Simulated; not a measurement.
**LaFeSi (P4/nmm): relaxation of cell and ions**

What cell does LaFeSi (P4/nmm) relax to? Wanted for LaFeSi (P4/nmm): a relaxation of cell and ions.

Program: an electronic-structure code, driven from Python. Level of theory: DFT PBEsol, plane waves, PAW. These are calculated values, not measurements.

**What was measured.**

“Topotactic fluorination of intermetallics as an efficient route towards quantum materials”, 2022, pmc:8933527 reports, for a powder of LaFeSi: lattice constant a 4.11 Å; lattice constant c 7.16 Å.

How close the calculation comes is told below.

### 1 Starting point

It takes space group P4/nmm (No. 129, tetragonal). Conventional cell: a = 4.140 Å, b = 4.140 Å, c = 7.306 Å, α = 90.00°, β = 90.00°, γ = 90.00°. La (site symmetry 4mm) has 4 Fe at 3.08 Å and 5 Si at 3.12 to 3.49 Å in its first shell of neighbours. Around Fe (site symmetry -4m2) lie 4 Si at 2.40 Å. Si (site symmetry 4mm) has 4 Fe at 2.40 Å and 5 La at 3.12 to 3.49 Å in its first shell of neighbours.

The script holds or builds the structure itself.

### 2 Script

Input file vcrelax_lafesi.py:

```python
"""Relax cell and ions of LaFeSi."""

import json
import warnings

import dft as az
from ase import Atoms
from ase.data import atomic_numbers
import matplotlib.pyplot as plt
import numpy as np
import spglib

def edges_and_angles(cell):
    cell = np.asarray(cell)
    a, b, c = np.linalg.norm(cell, axis=1)
    cosines = cell[1] @ cell[2] / (b * c), cell[0] @ cell[2] / (a * c), cell[0] @ cell[1] / (a * b)
    return (a, b, c, *np.degrees(np.arccos(cosines)))

warnings.simplefilter("ignore", az.DeckWarning)

atoms = Atoms(
    ["La", "La", "Fe", "Fe", "Si", "Si"],
    scaled_positions=[
        (0.5, 0.0, 0.68813424),
        (0.0, 0.5, 0.31186576),
        (0.0, 0.0, 0.0),
        (0.5, 0.5, 0.0),
        (0.5, 0.0, 0.16567438),
        (0.0, 0.5, 0.83432562),
    ],
    cell=[
        (4.14043192, 0.0, 0.0),
        (0.0, 4.14043192, 0.0),
        (0.0, 0.0, 7.3062533),
    ],
    pbc=True,
)
atoms.set_initial_magnetic_moments([0.0, 0.0, 2.4, -2.4, 0.0, 0.0])
crystal = az.Crystal.from_ase(atoms)

# every cell quantity that the symmetry leaves free
base = (
    crystal.calculation()
    .functional(az.Functional.PBESOL)
    .kpoints(7, 7, 4, center="gamma")  # the mesh must be finer for metals
    .occupations("fermi_dirac", width=0.1)
    .spin("collinear")  # two spin channels
    .relax(force_tolerance=0.05, max_steps=60, cell=True)
    .density()  # keep the density on its grid
)
outcome = base.run(events_out="lafesi.ndjson")
with open("lafesi.ndjson") as stream:
    events = [json.loads(line) for line in stream]
steps = [e["data"] for e in events if e["event"] == "relax_step"]
rep = outcome.report
print("step   energy (eV)     max comp. (eV/A)   P (GPa)  SCF")
for s in steps:
    print(f"{s['step']:4d} {s['lagrangian_ev']:15.5f} {s['allowed_force_max_ev_ang']:12.4f} {s['pressure_gpa']:10.3f} {s['n_scf']:5d}")

first, last = steps[0], steps[-1]
symbols = [site.symbol for site in outcome.lattice.sites]
print(f"energy gained {first['lagrangian_ev'] - last['lagrangian_ev']:.4f} eV in {len(steps) - 1} steps")
for label, vectors in (("before", first["cell_ang"]), ("after", outcome.lattice.cell_ang)):
    print(label, "a b c (A) {:.4f} {:.4f} {:.4f}  angles {:.2f} {:.2f} {:.2f}".format(*edges_and_angles(vectors)), f" V = {abs(np.linalg.det(vectors)):.3f} A^3")
print("final stress xx yy zz (GPa, compression positive):", np.round(np.diag(rep["stress_gpa"]), 3) + 0.0)

print("atom   start x y z (A)              end x y z (A)")
for symbol, a, b in zip(symbols, first["positions_ang"], last["positions_ang"]):
    print(f"{symbol:3s}", " ".join(f"{v:8.4f}" for v in a), "  ", " ".join(f"{v:8.4f}" for v in b))

fractions = [site.position_frac for site in outcome.lattice.sites]
numbers = [atomic_numbers[s] for s in symbols]
for tolerance in (1e-3, 1e-2, 1e-1):
    print(f"space group at {tolerance} A:", spglib.get_spacegroup((outcome.lattice.cell_ang, fractions, numbers), symprec=tolerance))

fig, (top, bottom) = plt.subplots(2, 1, sharex=True, figsize=(4.5, 4))
top.plot([s["lagrangian_ev"] - last["lagrangian_ev"] for s in steps], "o-")
top.set_ylabel("E - E(final) (eV)")
bottom.semilogy([max(s["allowed_force_max_ev_ang"], 1e-6) for s in steps], "s-")
bottom.set(xlabel="step", ylabel="largest force (eV/A)")
fig.tight_layout()
fig.savefig("relax.png", dpi=100)

n_atoms = len(rep["lattice"]["sites"])
print("F =", round(rep["free_energy_ev"], 4), "eV for", n_atoms, "atoms")
print("E(sigma -> 0) =", round(rep["energy_sigma0_ev"], 4), "eV, TS =", round(rep["entropy_ts_ev"], 5), "eV")
print("closed by", rep["closed_by"], "after", rep["n_iterations"], "iterations")

rho = outcome.density()
up, down = (channel.density_e_per_ang3 for channel in rho.channels)
voxel = rho.cell_volume_ang3 / up.size
print([str(channel.component) for channel in rho.channels], rho.dims)
print(f"integral of up - down {np.sum(up - down) * voxel:.4f}, of its modulus {np.sum(np.abs(up - down)) * voxel:.4f} muB on the grid")
print(f"spin density from {np.min(up - down):.4f} to {np.max(up - down):.4f} e/A^3")
```

### 3 The calls as engine input

The engine receives this input:

```yaml
crystal:
  lattice:
    - [4.14043192, 0.0, 0.0]
    - [0.0, 4.14043192, 0.0]
    - [0.0, 0.0, 7.3062533]
  atoms:
    - { symbol: La, position: [0.5, 0.0, 0.68813424], spin: 0.0 }
    - { symbol: La, position: [0.0, 0.5, 0.31186576000000005], spin: 0.0 }
    - { symbol: Fe, position: [0.0, 0.0, 0.0], spin: 2.4 }
    - { symbol: Fe, position: [0.5, 0.5, 0.0], spin: -2.4 }
    - { symbol: Si, position: [0.5, 0.0, 0.16567438], spin: 0.0 }
    - { symbol: Si, position: [0.0, 0.5, 0.83432562], spin: 0.0 }
kpoints:
  mp_grid:
    grid: [7, 7, 4]
    shift: [0.0, 0.0, 0.0]
hamiltonian:
  xc: pbesol
magnetization:
  spin_polarized: true
scf:
  occupations:
    method: fermi_dirac
    width: 0.1
relax:
  f_tol: 0.05
  max_steps: 60
  cell: {}
output:
  write_density: true
```

### 4 Running it

Launch:

```
python vcrelax_lafesi.py
```

Standard output:

```text
RunWarning: the starting moments were not kept: the SCF closed with an absolute magnetisation of 1.9e-4 μB, where they sum to 4.8 μB in size (2 sites). That is at most 0.1 of that sum. Measured as dr2_m measures the in/out step, that magnetisation stands [...]
step   energy (eV)     max comp. (eV/A)   P (GPa)  SCF
   1    -22466.74950       1.0122     -8.576    28
   2    -22467.02590       0.6697      1.328    14
   3    -22467.10369       0.1458     -0.307    12
   4    -22467.11045       0.0057     -0.318    11
   5    -22467.11164       0.0071     -0.100    10
   6    -22467.11178       0.0009     -0.000    10
   7    -22467.11053       0.0004     -0.006    11
energy gained 0.3610 eV in 6 steps
before a b c (A) 4.1404 4.1404 7.3063  angles 90.00 90.00 90.00  V = 125.252 A^3
after a b c (A) 4.0430 4.0430 7.0417  angles 90.00 90.00 90.00  V = 115.103 A^3
final stress xx yy zz (GPa, compression positive): [-0.006 -0.006 -0.007]
atom   start x y z (A)              end x y z (A)
La    2.0702   0.0000   5.0277      2.0215  -0.0000   4.8432
La    0.0000   2.0702   2.2786     -0.0000   2.0215   2.1986
Fe    0.0000   0.0000   0.0000      0.0000   0.0000   0.0000
Fe    2.0702   2.0702   0.0000      2.0215   2.0215  -0.0000
Si    2.0702   0.0000   1.2105      2.0215   0.0000   1.1069
Si    0.0000   2.0702   6.0958     -0.0000   2.0215   5.9349
space group at 0.001 A: P4/nmm (129)
space group at 0.01 A: P4/nmm (129)
space group at 0.1 A: P4/nmm (129)
F = -22467.1105 eV for 6 atoms
E(sigma -> 0) = -22467.0254 eV, TS = 0.17025 eV
closed by deck_thresholds after 11 iterations
['up', 'down'] (30, 30, 48)
integral of up - down 0.0000, of its modulus 0.0000 muB on the grid
spin density from -0.0000 to 0.0000 e/A^3
```

(Warnings from the package without file and line, shortened, repeats left out.)

Wall time 3.6 min (1 thread of Intel Xeon 6975P-C (Granite Rapids), shared host); peak memory 0.7 GiB.

### 5 What the engine kept of the run

From the engine's report, whether the script printed it or not:

```tsv
item	value
SCF cycles in all	96
k-points solved	30
plane waves	2255
bands	41
valence electrons	62
free energy (eV)	-22467.11053
Fermi level (eV)	13.023
pressure (GPa; positive when compressed)	-0.01
```

### 6 How the relaxation went

Relaxation path:

| step | energy from step 1 (eV/cell) | largest force component (eV/Å) | pressure (GPa) | volume (Å³) |
| --- | --- | --- | --- | --- |
| 1 | 0.0000 | 1.0122 | -8.58 | 125.25 |
| 2 | -0.2764 | 0.6697 | 1.33 | 113.59 |
| 3 | -0.3542 | 0.1458 | -0.31 | 114.16 |
| 4 | -0.3610 | 0.0057 | -0.32 | 115.26 |
| 5 | -0.3621 | 0.0071 | -0.10 | 115.14 |
| 6 | -0.3623 | 0.0009 | 0.00 | 115.10 |
| 7 | -0.3610 | 0.0004 | -0.01 | 115.10 |

Step 1 is the start. Step 7 repeats the geometry before it on a plane-wave basis chosen anew for that cell, so its energy need not be comparable with the rows above.

|  | before | after | change |
| --- | --- | --- | --- |
| a (Å) | 4.140 | 4.043 | -2.4 % |
| b (Å) | 4.140 | 4.043 | -2.4 % |
| c (Å) | 7.306 | 7.042 | -3.6 % |
| volume (Å³/atom) | 20.88 | 19.18 | -8.1 % |
| shortest distance (Å) | 2.398 | 2.305 | -3.9 % |
| space group (0.01 Å) | P4/nmm | P4/nmm | same |

### 7 What came out

| quantity | value |
| --- | --- |
| free energy | -22467.1105 eV (-3744.5184 eV/atom) |
| moment, net / absolute | 0.00 / 0.00 μB per cell |
| moves of the relaxation | 5 |
| energy gained (ahead of the last change of basis) | 60.4 meV/atom |
| last largest force component | 0.0004 eV/Å |
| relaxed conventional cell | a = 4.043 Å, b = 4.043 Å, c = 7.042 Å, α = 90.00°, β = 90.00°, γ = 90.00° |
| space group at the end | P4/nmm |

What this shows: A measured lattice constant a of LaFeSi is 4.11 Å (powder; “Topotactic fluorination of intermetallics as an efficient route towards quantum materials”, 2022, pmc:8933527); the calculated 4.043 Å misses it by -1.6 %. Against the measured lattice constant c of LaFeSi, 7.16 Å (powder; “Topotactic fluorination of intermetallics as an efficient route towards quantum materials”, 2022, pmc:8933527), the calculated 7.042 Å is off by -1.7 %. That is the cell relaxed with PBEsol, without thermal expansion or zero-point motion. Over 5 moves the cell shrank by 8.1 % in volume, and the space group stayed P4/nmm. The starting moments died away: the state reached is non-magnetic. Caveats:
- The SCF didn't keep the moments it started from (some shrank, vanished or turned); what is printed is the state reached.
- The mesh is modest for a metal, so energies can be off by several to tens of meV an atom and pressures by half a GPa or more; differences at equal mesh fare better.
- Energies along a relaxation are free energies. Rows at an unchanged volume are solved on a plane-wave basis chosen afresh for that cell, so the energy jumps there and such rows are no steps of the walk.
- Densities and potentials on the grid are those of the valence electrons, and inside the cores they hang on the potentials used.
- The structure comes from a database of computed cells and needn't be a stable or known phase.
- The script silences the warnings on its input, which a real study should read. The starting moments were not kept in at least one run, so it stands on a weaker or other magnetic state than the one typed.
